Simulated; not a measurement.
# Ta3Ru: other elements on the same sites, part 2 of 3

What happens to the structure of Ta3Ru under Ta → V; Ru → Si? Each swap replaces an element on all its sites; cell and atoms are relaxed again.

DFT PBEsol, scalar-relativistic, plane waves, PAW. The steps go on from the part before.

## 5. The relaxation (V3Ru)

The input, input.yaml:

```yaml
crystal:
  lattice:
    - [0.0, 2.953208083, 2.953208083]
    - [2.953208083, 0.0, 2.953208083]
    - [2.953208083, 2.953208083, 0.0]
  atoms:
    - { symbol: V, position: [0.25, 0.25, 0.25] }
    - { symbol: V, position: [0.75, 0.75, 0.75] }
    - { symbol: V, position: [0.5, 0.5, 0.5] }
    - { symbol: Ru, position: [0.0, 0.0, 0.0] }
basis:
  ecutwfc: 420
kpoints:
  mp_grid: { grid: [12, 12, 12] }
hamiltonian:
  xc: pbesol
scf:
  occupations: { method: gaussian, width: 0.1 }
output:
  forces: true
  stress: true
  eigenvalues: true
relax:
  adjacent_minimum: "off"
  f_tol: 0.01
  max_steps: 60
  cell: { stress_tol: 0.1 }
```

Command:

```sh
dft run input.yaml --threads 1 --pin off --max-ram 2560MiB --backend cpu --events-out ev --progress --plain --runs-dir out
```

Standard output, shortened:

```text
Warning: RAYON_NUM_THREADS=1 ignored (pool sized by the plan → 1); use --threads N
[...]
Pseudopotentials: kind: paw
Pseudopotential: V, paw, valence charge 13, recommended cutoff 420 eV (normal), V.paw
Pseudopotential: Ru, paw, valence charge 16, recommended cutoff 420 eV (normal), Ru.paw
Functional definition: PBEsol
[...]
Crystal: 4 atoms, lattice volume = 51.512 Å³
[...]
  cell:  # Å, volume = 51.5723 Å³
    - [1.592303760279872e-35, 2.9543516721866814, 2.9543516721866814]
    - [2.9543516721866814, -2.547686016447795e-35, 2.9543516721866814]
    - [2.9543516721866814, 2.9543516721866814, 1.5923037602798716e-35]
  atoms:
    - { symbol: V, position: [0.25, 0.25, 0.25] }
    - { symbol: V, position: [0.7499999999999999, 0.7499999999999999, 0.7499999999999999] }
    - { symbol: V, position: [0.5, 0.5, 0.5] }
    - { symbol: Ru, position: [-2.199302567648909e-35, 2.420081975984321e-35, 1.4520491855905925e-35] }
```

Run time: 22 s. Hardware: 1 thread of Intel Xeon at 2.70GHz, shared host; peak memory 0.44 GiB.

Relaxation path:

```csv
step,energy from step 1 (eV/cell),largest force component (eV/Å),pressure (GPa),volume (Å³)
1,0.0000,0.0000,0.23,51.51
2,0.0000,0.0000,-0.06,51.57
3,0.0000,0.0000,-0.06,51.57
```

Step 1 is the start. Step 3 repeats the geometry before it on a plane-wave basis chosen anew for that cell, so its energy need not be comparable with the rows above.

Lengths and angles in the start's conventional setting:

|  | before | after | change |
| --- | --- | --- | --- |
| a (Å) | 5.906 | 5.909 | 0.0 % |
| b (Å) | 5.906 | 5.909 | 0.0 % |
| c (Å) | 5.906 | 5.909 | 0.0 % |
| volume (Å³/atom) | 12.88 | 12.89 | +0.1 % |
| shortest distance (Å) | 2.558 | 2.559 | 0.0 % |
| space group (0.01 Å) | Fm-3m | Fm-3m | same |

The run keeps the 48 symmetry operations of the start, so it could not have lowered the symmetry.

## 6. Ru → Si: the starting cell

The start of Ta3Si: fractional positions of relaxed Ta3Ru, cell scaled by 0.963, a guess from tabulated radii.

## 7. Probe: one point at the start (Ta3Si)

The input, input.yaml:

```yaml
crystal:
  lattice:
    - [0.0, 3.0772060232, 3.0772060232]
    - [3.0772060232, 0.0, 3.0772060232]
    - [3.0772060232, 3.0772060232, 0.0]
  atoms:
    - { symbol: Ta, position: [0.25, 0.25, 0.25] }
    - { symbol: Ta, position: [0.75, 0.75, 0.75] }
    - { symbol: Ta, position: [0.5, 0.5, 0.5] }
    - { symbol: Si, position: [0.0, 0.0, 0.0] }
basis:
  ecutwfc: 420
kpoints:
  mp_grid: { grid: [6, 6, 6] }
hamiltonian:
  xc: pbesol
scf:
  occupations: { method: gaussian, width: 0.1 }
output:
  forces: true
  stress: true
  eigenvalues: true
```

Command:

```sh
dft run input.yaml --threads 1 --pin off --max-ram 2560MiB --backend cpu --events-out ev --progress --plain --runs-dir out
```

Standard output, shortened:

```text
Warning: RAYON_NUM_THREADS=1 ignored (pool sized by the plan → 1); use --threads N
[...]
Pseudopotentials: kind: paw
Pseudopotential: Ta, paw, valence charge 13, recommended cutoff 420 eV (normal), Ta.paw
Pseudopotential: Si, paw, valence charge 4, recommended cutoff 420 eV (normal), Si.paw
Functional definition: PBEsol
[...]
Crystal: 4 atoms, lattice volume = 58.277 Å³
[...]
  atom   1  Ta     0.00000000     0.00000000    -0.00000000
  atom   2  Ta    -0.00000000     0.00000000    -0.00000000
  atom   3  Ta     0.00000000    -0.00000000    -0.00000000
  atom   4  Si    -0.00000000     0.00000000     0.00000000
[...]
--- Stress (GPa, compression-positive) ---
       29.859887       0.000000       0.000000
       -0.000000      29.859887       0.000000
       -0.000000       0.000000      29.859887
  P = ⅓ Tr σ = 29.8599 GPa (298.599 kbar)
--- Band table (eV; the first three rows and the last of 16) ---
[... band rows left out ...]
[...]
```

Run time: 1.7 s. Hardware: 1 thread of Intel Xeon at 2.70GHz, shared host; peak memory 0.34 GiB.

Read-out: pressure 29.9 GPa, largest force 0.00 eV/Å, gap on this mesh none (metal). With stress or forces this large, a rough relaxation on a coarse mesh goes ahead of the careful one.

## 8. Coarse relaxation (Ta3Si)

input.yaml, as its differences from that of step 7:

```diff
@@ -22 +22,6 @@
   eigenvalues: true
+relax:
+  adjacent_minimum: "off"
+  f_tol: 0.05
+  max_steps: 60
+  cell: { stress_tol: 0.5 }
```

Command:

```sh
dft run input.yaml --threads 1 --pin off --max-ram 2560MiB --backend cpu --events-out ev --progress --plain --runs-dir out
```

Standard output:

```text
Warning: RAYON_NUM_THREADS=1 ignored (pool sized by the plan → 1); use --threads N
Engine: dft, x86_64-unknown-linux-gnu
Pseudopotentials: kind: paw
Pseudopotential: Ta, paw, valence charge 13, recommended cutoff 420 eV (normal), Ta.paw
Pseudopotential: Si, paw, valence charge 4, recommended cutoff 420 eV (normal), Si.paw
Functional definition: PBEsol
  exchange = pbesol_x
  correlation = pbesol_c
Crystal: 4 atoms, lattice volume = 58.277 Å³
Basis set: ecut = 420 eV, 1139 PW (Γ), exchange–correlation on 60×60×60 points (8 copies of the dense FFT grid, shifted against one another)
Bands: 26, of which v1, the nominal top of the filled ones, is band 22 counted from 1 (21 counted from 0)
Symmetry: 48 space group operations
Space group: Fm-3m (ITA 225), of the structure as read, at distance tolerance 3.9e-5 Å
k-points: 16 of 216
Non-local potential: Ta, projectors of the file, l = 0: 3, l = 1: 2, l = 2: 2, l = 3: 1
Non-local potential: Si, projectors of the file, l = 0: 2, l = 1: 2, l = 2: 2
PAW form: soft (Blöchl's): semilocal exchange-correlation on the pseudo side does not see the compensation charge
PAW frozen core: Ta, regenerated for the run's functional, and the local potential with it (the file was generated under x = pbe(κ = 0.804, μ = 0.2195149727645171), c = pbe(β = 0.06672455060314922))
PAW frozen core: Si, regenerated for the run's functional, and the local potential with it (the file was generated under x = pbe(κ = 0.804, μ = 0.2195149727645171), c = pbe(β = 0.06672455060314922))
PAW one-centre angular grid: Ta, 590 points (default); XC on 64 Gauss nodes
PAW one-centre angular grid: Si, 110 points (default); XC on 64 Gauss nodes
Initial density: superposition of atomic densities (neutral atoms: chi_scale 0, normalization atom), corrected by the library's trained network
Initial wavefunctions: pseudopotential atomic-orbital guess
Functional: x = pbesol(κ = 0.804, μ = 0.12345679012345678), c = pbesol(β = 0.046)
SCF iter   1: F=—  HF=-30040.623474 eV  |F-HF|=—  |Δ(HF+E_count)|=         —  Δρ=1.05e-2  dr2=1.17e-1  ethr=1.77e-3  ⟨swp⟩=5.3  Hψ=1796  notcnv=0
preconditioner: auto → Kerker (q_TF=auto, 2.593 Å⁻¹)  [metal: Δε(μ)=0.065 eV  Ē_g=5.477 eV  σ=0.100 eV  W_gap=0.35  n_scr=14 (ndim 8)  ℏωp=21.2 eV  f_vac=0.000  D(μ)=3.22/eV (n_scr^D=26)]
SCF iter   2: F=—  HF=-30040.604199 eV  |F-HF|=—  |Δ(HF+E_count)|=   1.93e-2  Δρ=5.36e-3  dr2=2.83e-2  ethr=2.72e-4  ⟨swp⟩=1.2  Hψ=548  notcnv=0
SCF iter   3: F=—  HF=-30040.597383 eV  |F-HF|=—  |Δ(HF+E_count)|=   6.82e-3  Δρ=7.38e-4  dr2=3.49e-4  ethr=6.57e-5  ⟨swp⟩=2.0  Hψ=545  notcnv=0
SCF iter   4: F=—  HF=-30040.597284 eV  |F-HF|=—  |Δ(HF+E_count)|=   9.82e-5  Δρ=1.13e-4  dr2=7.87e-6  ethr=8.11e-7  ⟨swp⟩=2.0  Hψ=557  notcnv=0
SCF iter   5: F=—  HF=-30040.597276 eV  |F-HF|=—  |Δ(HF+E_count)|=   8.19e-6  Δρ=1.49e-5  dr2=7.81e-8  ethr=1.83e-8  ⟨swp⟩=2.0  Hψ=535  notcnv=0  defer=1
SCF iter   6: F=-30040.597276 eV  HF=-30040.597276 eV  |F-HF|=1.41e-9  |Δ(HF+E_count)|=   1.11e-8  Δρ=2.05e-6  dr2=2.54e-9  ethr=1.82e-10  ⟨swp⟩=5.3  Hψ=1707  notcnv=0
SCF 1 converged in 6 iterations: F = -30040.597276 eV  dr2 = 2.54e-9
relax step   1: F+E_penalty+E_count = -30040.59727628 eV  Δ(F+E_penalty+E_count) = +0.000e0 eV  max|allowed force component| = 1.619e-17 eV/Å  Δτ_max = 0.0000 Å  P = +29.860 GPa  Ω = 58.277 Å³  (6 SCF iters, dr2 threshold 1.00e-7 eV, accepted)
Crystal: 4 atoms, lattice volume = 67.223 Å³
Basis set: ecut = 420 eV, 1363 PW (Γ), exchange–correlation on 60×60×60 points (8 copies of the dense FFT grid, shifted against one another)
Initial density: handed on by an earlier stage of this run
Initial wavefunctions: those handed on with the density
iter 1 solved again at ethr=5.80e-5 eV; its pass at ethr=3.10e-3 eV (dr2=2.50e-2 eV) is discarded
SCF iter   1: F=—  HF=-30041.161176 eV  |F-HF|=—  |Δ(HF+E_count)|=         —  Δρ=5.45e-3  dr2=2.49e-2  ethr=5.80e-5  ⟨swp⟩=1.0  Hψ=2602  notcnv=0
preconditioner: auto → Kerker (q_TF=auto, 2.533 Å⁻¹)  [metal: Δε(μ)=0.023 eV  Ē_g=4.888 eV  σ=0.100 eV  W_gap=0.13  n_scr=14 (ndim 8)  ℏωp=19.7 eV  f_vac=0.000  D(μ)=3.81/eV (n_scr^D=26)]
SCF iter   2: F=—  HF=-30041.162027 eV  |F-HF|=—  |Δ(HF+E_count)|=   8.51e-4  Δρ=3.04e-3  dr2=7.32e-3  ethr=5.80e-5  ⟨swp⟩=1.3  Hψ=431  notcnv=0
SCF iter   3: F=—  HF=-30041.161521 eV  |F-HF|=—  |Δ(HF+E_count)|=   5.05e-4  Δρ=3.47e-4  dr2=8.47e-5  ethr=1.70e-5  ⟨swp⟩=2.0  Hψ=564  notcnv=0
SCF iter   4: F=—  HF=-30041.161509 eV  |F-HF|=—  |Δ(HF+E_count)|=   1.24e-5  Δρ=6.20e-5  dr2=2.06e-6  ethr=1.97e-7  ⟨swp⟩=2.0  Hψ=567  notcnv=0
iter 5 did not close the SCF: its close was put off for the readings that it lacked (scf_convergence_deferred on its scf_iter line)
SCF iter   5: F=-30041.161509 eV  HF=-30041.161509 eV  |F-HF|=7.02e-8  |Δ(HF+E_count)|=   5.37e-7  Δρ=1.39e-5  dr2=1.32e-7  ethr=4.79e-9  ⟨swp⟩=2.1  Hψ=560  notcnv=0
SCF iter   6: F=-30041.161509 eV  HF=-30041.161509 eV  |F-HF|=1.86e-9  |Δ(HF+E_count)|=   3.03e-8  Δρ=2.57e-6  dr2=3.44e-9  ethr=3.08e-10  ⟨swp⟩=2.9  Hψ=1667  notcnv=0
SCF 2 converged in 6 iterations: F = -30041.161509 eV  dr2 = 3.44e-9
relax step   2: F+E_penalty+E_count = -30041.16150934 eV  Δ(F+E_penalty+E_count) = -5.642e-1 eV  max|allowed force component| = 1.573e-16 eV/Å  Δτ_max = 0.0000 Å  P = -5.486 GPa  Ω = 67.223 Å³  energy of the carried Pulay correction = -3.480e-3 eV  (6 SCF iters, dr2 threshold 4.00e-7 eV, accepted)
Crystal: 4 atoms, lattice volume = 65.659 Å³
Basis set: ecut = 420 eV, 1243 PW (Γ), exchange–correlation on 60×60×60 points (8 copies of the dense FFT grid, shifted against one another)
iter 1 solved again at ethr=1.87e-6 eV; its pass at ethr=3.10e-3 eV (dr2=8.04e-4 eV) is discarded
SCF iter   1: F=—  HF=-30041.193916 eV  |F-HF|=—  |Δ(HF+E_count)|=         —  Δρ=9.27e-4  dr2=7.36e-4  ethr=1.87e-6  ⟨swp⟩=3.0  Hψ=2545  notcnv=0
preconditioner: auto → Kerker (q_TF=auto, 2.542 Å⁻¹)  [metal: Δε(μ)=0.026 eV  Ē_g=4.968 eV  σ=0.100 eV  W_gap=0.14  n_scr=14 (ndim 8)  ℏωp=20.0 eV  f_vac=0.000  D(μ)=3.76/eV (n_scr^D=26)]
SCF iter   2: F=—  HF=-30041.193913 eV  |F-HF|=—  |Δ(HF+E_count)|=   2.71e-6  Δρ=5.25e-4  dr2=2.37e-4  ethr=1.71e-6  ⟨swp⟩=1.0  Hψ=416  notcnv=0
SCF iter   3: F=—  HF=-30041.193886 eV  |F-HF|=—  |Δ(HF+E_count)|=   2.74e-5  Δρ=4.84e-5  dr2=1.45e-6  ethr=5.51e-7  ⟨swp⟩=2.0  Hψ=564  notcnv=0
iter 4 did not close the SCF: its close was put off for the readings that it lacked (scf_convergence_deferred on its scf_iter line)
SCF iter   4: F=-30041.193886 eV  HF=-30041.193886 eV  |F-HF|=1.67e-8  |Δ(HF+E_count)|=   1.06e-7  Δρ=9.37e-6  dr2=4.65e-8  ethr=3.38e-9  ⟨swp⟩=2.0  Hψ=569  notcnv=0
iter 5 did not close the SCF: its close was put off for the readings that it lacked (scf_convergence_deferred on its scf_iter line)
SCF iter   5: F=-30041.193886 eV  HF=-30041.193886 eV  |F-HF|=9.57e-10  |Δ(HF+E_count)|=   1.74e-9  Δρ=2.00e-6  dr2=2.11e-9  ethr=1.08e-10  ⟨swp⟩=2.0  Hψ=565  notcnv=0
SCF iter   6: F=-30041.193886 eV  HF=-30041.193886 eV  |F-HF|=1.46e-11  |Δ(HF+E_count)|=  5.64e-10  Δρ=2.63e-7  dr2=2.93e-11  ethr=4.91e-12  ⟨swp⟩=1.2  Hψ=1172  notcnv=0
SCF 3 converged in 6 iterations: F = -30041.193886 eV  dr2 = 2.93e-11
relax step   3: F+E_penalty+E_count = -30041.19388559 eV  Δ(F+E_penalty+E_count) = -3.238e-2 eV  max|allowed force component| = 1.388e-16 eV/Å  Δτ_max = 0.0000 Å  P = -0.959 GPa  Ω = 65.659 Å³  energy of the carried Pulay correction = -2.908e-3 eV  (6 SCF iters, dr2 threshold 4.00e-7 eV, accepted)
Crystal: 4 atoms, lattice volume = 65.337 Å³
iter 1 solved again at ethr=9.04e-8 eV; its pass at ethr=3.10e-3 eV (dr2=3.89e-5 eV) is discarded
SCF iter   1: F=—  HF=-30041.194933 eV  |F-HF|=—  |Δ(HF+E_count)|=         —  Δρ=1.96e-4  dr2=3.22e-5  ethr=9.04e-8  ⟨swp⟩=3.1  Hψ=2435  notcnv=0
preconditioner: auto → Kerker (q_TF=auto, 2.545 Å⁻¹)  [metal: Δε(μ)=0.027 eV  Ē_g=4.992 eV  σ=0.100 eV  W_gap=0.15  n_scr=14 (ndim 8)  ℏωp=20.0 eV  f_vac=0.000  D(μ)=3.75/eV (n_scr^D=26)]
SCF iter   2: F=—  HF=-30041.194936 eV  |F-HF|=—  |Δ(HF+E_count)|=   2.35e-6  Δρ=1.12e-4  dr2=1.05e-5  ethr=7.49e-8  ⟨swp⟩=1.0  Hψ=416  notcnv=0
iter 3 did not close the SCF: its close was put off for the readings that it lacked (scf_convergence_deferred on its scf_iter line)
SCF iter   3: F=-30041.194934 eV  HF=-30041.194934 eV  |F-HF|=2.95e-8  |Δ(HF+E_count)|=   1.34e-6  Δρ=1.04e-5  dr2=6.56e-8  ethr=2.44e-8  ⟨swp⟩=2.0  Hψ=564  notcnv=0
iter 4 did not close the SCF: its close was put off for the readings that it lacked (scf_convergence_deferred on its scf_iter line)
SCF iter   4: F=-30041.194934 eV  HF=-30041.194934 eV  |F-HF|=1.24e-9  |Δ(HF+E_count)|=   5.99e-9  Δρ=1.95e-6  dr2=2.40e-9  ethr=1.53e-10  ⟨swp⟩=2.1  Hψ=579  notcnv=0
iter 5 did not close the SCF: its close was put off for the readings that it lacked (scf_convergence_deferred on its scf_iter line)
SCF iter   5: F=-30041.194934 eV  HF=-30041.194934 eV  |F-HF|=6.55e-11  |Δ(HF+E_count)|=  3.27e-10  Δρ=4.73e-7  dr2=1.27e-10  ethr=5.59e-12  ⟨swp⟩=2.0  Hψ=575  notcnv=0
SCF iter   6: F=-30041.194934 eV  HF=-30041.194934 eV  |F-HF|=7.28e-12  |Δ(HF+E_count)|=  3.27e-11  Δρ=6.61e-8  dr2=1.71e-12  ethr=1.00e-12  ⟨swp⟩=1.0  Hψ=1023  notcnv=0
SCF 4 converged in 6 iterations: F = -30041.194934 eV  dr2 = 1.71e-12
relax step   4: F+E_penalty+E_count = -30041.19493438 eV  Δ(F+E_penalty+E_count) = -1.049e-3 eV  max|allowed force component| = 1.920e-16 eV/Å  Δτ_max = 0.0000 Å  P = +0.039 GPa  Ω = 65.337 Å³  energy of the carried Pulay correction = -2.788e-3 eV  (6 SCF iters, dr2 threshold 4.00e-7 eV, accepted)
Basis set: ecut = 420 eV, 1243 PW (Γ), exchange–correlation on 64×64×64 points (8 copies of the dense FFT grid, shifted against one another)
Initial wavefunctions: pseudopotential atomic-orbital guess (no wavefunctions were taken with the density)
iter 1 solved again at ethr=4.52e-8 eV; its pass at ethr=3.10e-3 eV (dr2=1.94e-5 eV) is discarded
SCF iter   1: F=—  HF=-30041.199217 eV  |F-HF|=—  |Δ(HF+E_count)|=         —  Δρ=6.15e-4  dr2=8.96e-6  ethr=4.52e-8  ⟨swp⟩=3.1  Hψ=2911  notcnv=0
preconditioner: auto → Kerker (q_TF=auto, 2.545 Å⁻¹)  [metal: Δε(μ)=0.027 eV  Ē_g=4.992 eV  σ=0.100 eV  W_gap=0.15  n_scr=14 (ndim 8)  ℏωp=20.0 eV  f_vac=0.000  D(μ)=3.76/eV (n_scr^D=26)]
SCF iter   2: F=—  HF=-30041.199240 eV  |F-HF|=—  |Δ(HF+E_count)|=   2.29e-5  Δρ=3.14e-4  dr2=2.40e-6  ethr=2.08e-8  ⟨swp⟩=1.0  Hψ=416  notcnv=0
SCF iter   3: F=—  HF=-30041.199249 eV  |F-HF|=—  |Δ(HF+E_count)|=   9.17e-6  Δρ=4.11e-6  dr2=2.12e-9  ethr=5.57e-9  ⟨swp⟩=2.0  Hψ=755  notcnv=0
iter 4 did not close the SCF: its close was put off for the readings that it lacked (scf_convergence_deferred on its scf_iter line)
SCF iter   4: F=-30041.199249 eV  HF=-30041.199249 eV  |F-HF|=2.55e-11  |Δ(HF+E_count)|=   1.18e-9  Δρ=7.67e-7  dr2=1.95e-10  ethr=4.93e-12  ⟨swp⟩=1.4  Hψ=448  notcnv=0
iter 5 did not close the SCF: its close was put off for the readings that it lacked (scf_convergence_deferred on its scf_iter line)
SCF iter   5: F=-30041.199249 eV  HF=-30041.199249 eV  |F-HF|=0.00e0  |Δ(HF+E_count)|=    0.00e0  Δρ=1.35e-7  dr2=9.71e-12  ethr=1.00e-12  ⟨swp⟩=1.1  Hψ=418  notcnv=0
SCF iter   6: F=-30041.199249 eV  HF=-30041.199249 eV  |F-HF|=0.00e0  |Δ(HF+E_count)|=    0.00e0  Δρ=1.61e-8  dr2=2.01e-13  ethr=1.00e-12  ⟨swp⟩=2.0  Hψ=993  notcnv=0
SCF 5 converged in 6 iterations: F = -30041.199249 eV  dr2 = 2.01e-13
relax step   5: F+E_penalty+E_count = -30041.19924878 eV  Δ(F+E_penalty+E_count) = -4.314e-3 eV  max|allowed force component| = 1.550e-16 eV/Å  Δτ_max = 0.0000 Å  P = +0.103 GPa  Ω = 65.337 Å³  stress off target by 1.03e-1 GPa  SCF on the basis re-selected at this cell (its energy is not comparable with the rows above)  (6 SCF iters)
basis re-selected at this cell: Δ(F+E_penalty+E_count) = -4.314e-3 eV, ΔP = +0.063 GPa vs the last step (what re-selecting the basis moved, of the pressure what is left beyond the Pulay correction that the steps carried, after the strain that the cell walked since its last selection, with what the two solves' SCF thresholds leave and, on support functions, any second-order correction that the steps lacked; it is no measure of the basis error at this ecutwfc). The dense FFT grid was sized anew with the basis: this SCF ran on 32×32×32 points, the steps before it on 30×30×30, so part of this shift can come from that change (see relax.cell in the input reference). This SCF's stress stands 1.03e-1 GPa from its target on what of the cell is left free (relax.cell.stress_tol is 5.00e-1 GPa) and its largest allowed force component is 1.55e-16 eV/Å (relax.f_tol is 5.00e-2 eV/Å): within both
SCF converged after 6 iterations
Free energy (F): -30041.199249 eV
Harris-Foulkes:  -30041.199249 eV  (|F-HF|=0.00e0)
Internal energy: -30041.180471 eV  (E = F + TS)
E sigma→0 (E₀):  -30041.189860 eV
Entropy (-TS):   -0.018778 eV (-4.695 meV/atom)
Fermi energy:    18.104731 eV
--- Per-component energies (eV) ---
  E_band       = -298.380796
  E_kinetic    = 1147.466786
  E_local      = -1888.695377  (includes V_loc(G=0)·N_el)
  E_nonlocal   = 78.711915
  E_hartree    = 688.130909
  E_xc         = -708.511354
  E_vxc        = -662.105509  (∫ρ·V_xc dr)
  E_paw        = -25317.949993  (= ΣΔE_a)
  E_vpaw       = -350.020846  (= ΣTr[D̂ρ^β])
  E_aug_tail   = 0.000410  (compensation charges beyond the density's cutoff)
  E_ewald      = -4041.006265
  E_core_change = 0.672500  (= ΣΔE_core)
  E_smearing   = -0.018778  (= −TS)
  E_closure    = 0.000000  (closes the sum)
  Σ components = -30041.199249   (vs F -30041.199249, Δ=0.00e0)
--- Forces (eV/Å), atoms counted from 1 ---
  atom   1  Ta    -0.00000000     0.00000000     0.00000000
  atom   2  Ta     0.00000000    -0.00000000    -0.00000000
  atom   3  Ta     0.00000000    -0.00000000    -0.00000000
  atom   4  Si    -0.00000000     0.00000000     0.00000000
  max |Σ_I F_I| component: 2.78e-17 eV/Å
--- Stress (GPa, compression-positive) ---
        0.102559       0.000000       0.000000
        0.000000       0.102559      -0.000000
        0.000000       0.000000       0.102559
  P = ⅓ Tr σ = 0.1026 GPa (1.026 kbar)
--- Band table (eV; the first three rows and the last of 16) ---
  k-point 0: bands = ["-49.3480", "-49.2877", "-48.8221", "-16.0506", "-16.0506", "-16.0506", "-16.0238", "-16.0238", "-16.0238", "-15.2285", "-15.2285", "-15.2285", "7.3573", "14.1085", "14.1085", "14.1085", "14.2683", "14.2683", "17.2999", "17.2999", "17.2999", "18.1654", "20.7754", "20.7754", "20.7754", "22.4542"]
  k-point 1: bands = ["-49.3415", "-49.2902", "-48.8265", "-16.1605", "-16.1228", "-16.1228", "-15.9636", "-15.9636", "-15.8839", "-15.2642", "-15.2160", "-15.2160", "7.7353", "13.4546", "13.7884", "13.7884", "15.0382", "15.0382", "16.7663", "17.1706", "17.1706", "19.2977", "19.9089", "20.1102", "20.1102", "22.2608"]
  k-point 2: bands = ["-49.3261", "-49.2973", "-48.8353", "-16.1886", "-16.1886", "-16.1764", "-15.9220", "-15.9220", "-15.8525", "-15.2901", "-15.1905", "-15.1905", "8.6691", "12.4552", "13.7956", "13.7956", "15.8556", "16.0384", "16.0384", "17.0242", "17.0242", "18.6771", "18.9923", "18.9923", "20.7074", "21.7710"]
  k-point 15: bands = ["-49.3096", "-49.3033", "-48.8465", "-16.4084", "-16.2809", "-16.0765", "-15.9979", "-15.7500", "-15.7336", "-15.3393", "-15.1877", "-15.1429", "9.5197", "12.4814", "13.2455", "14.3371", "14.9876", "16.2873", "16.3831", "16.8279", "17.3698", "18.3398", "18.4659", "19.8037", "20.0735", "20.7180"]
--- Relaxed structure (4 steps of the walk, 4 accepted, 1 SCFs on fresh bases) ---
  F+E_penalty+E_count = -30041.19924878 eV   max|allowed force component| = 1.550e-16 eV/Å   (the final SCF, on the basis selected at the relaxed cell)
  cell:  # Å, volume = 65.3371 Å³
    - [-4.076297626316472e-34, 3.1967592762668215, 3.1967592762668215]
    - [3.1967592762668215, -3.200530558162543e-34, 3.1967592762668215]
    - [3.1967592762668215, 3.1967592762668215, -6.767290981189457e-34]
  atoms:
    - { symbol: Ta, position: [0.24999999999999997, 0.24999999999999997, 0.24999999999999997] }
    - { symbol: Ta, position: [0.7499999999999999, 0.7499999999999999, 0.7499999999999999] }
    - { symbol: Ta, position: [0.49999999999999994, 0.49999999999999994, 0.49999999999999994] }
    - { symbol: Si, position: [7.938480476027761e-35, -1.3339458723672978e-34, -1.7775758283932308e-35] }
```

Run time: 8.4 s. Hardware: 1 thread of Intel Xeon at 2.70GHz, shared host; peak memory 0.37 GiB.

The steps of the relaxation:

| step | energy from step 1 (eV/cell) | largest force component (eV/Å) | pressure (GPa) | volume (Å³) |
| --- | --- | --- | --- | --- |
| 1 | 0.0000 | 0.0000 | 29.86 | 58.28 |
| 2 | -0.5642 | 0.0000 | -5.49 | 67.22 |
| 3 | -0.5966 | 0.0000 | -0.96 | 65.66 |
| 4 | -0.5977 | 0.0000 | 0.04 | 65.34 |
| 5 | -0.6020 | 0.0000 | 0.10 | 65.34 |

Step 1 is the start. Step 5 repeats the geometry before it on a plane-wave basis chosen anew for that cell, so its energy need not be comparable with the rows above.

Lengths and angles in the start's conventional setting:

|  | before | after | change |
| --- | --- | --- | --- |
| a (Å) | 6.154 | 6.394 | +3.9 % |
| b (Å) | 6.154 | 6.394 | +3.9 % |
| c (Å) | 6.154 | 6.394 | +3.9 % |
| volume (Å³/atom) | 14.57 | 16.33 | +12.1 % |
| shortest distance (Å) | 2.665 | 2.768 | +3.9 % |
| space group (0.01 Å) | Fm-3m | Fm-3m | same |

The run keeps the 48 symmetry operations of the start, so it could not have lowered the symmetry.

(Part 2 of 3 ends here.)
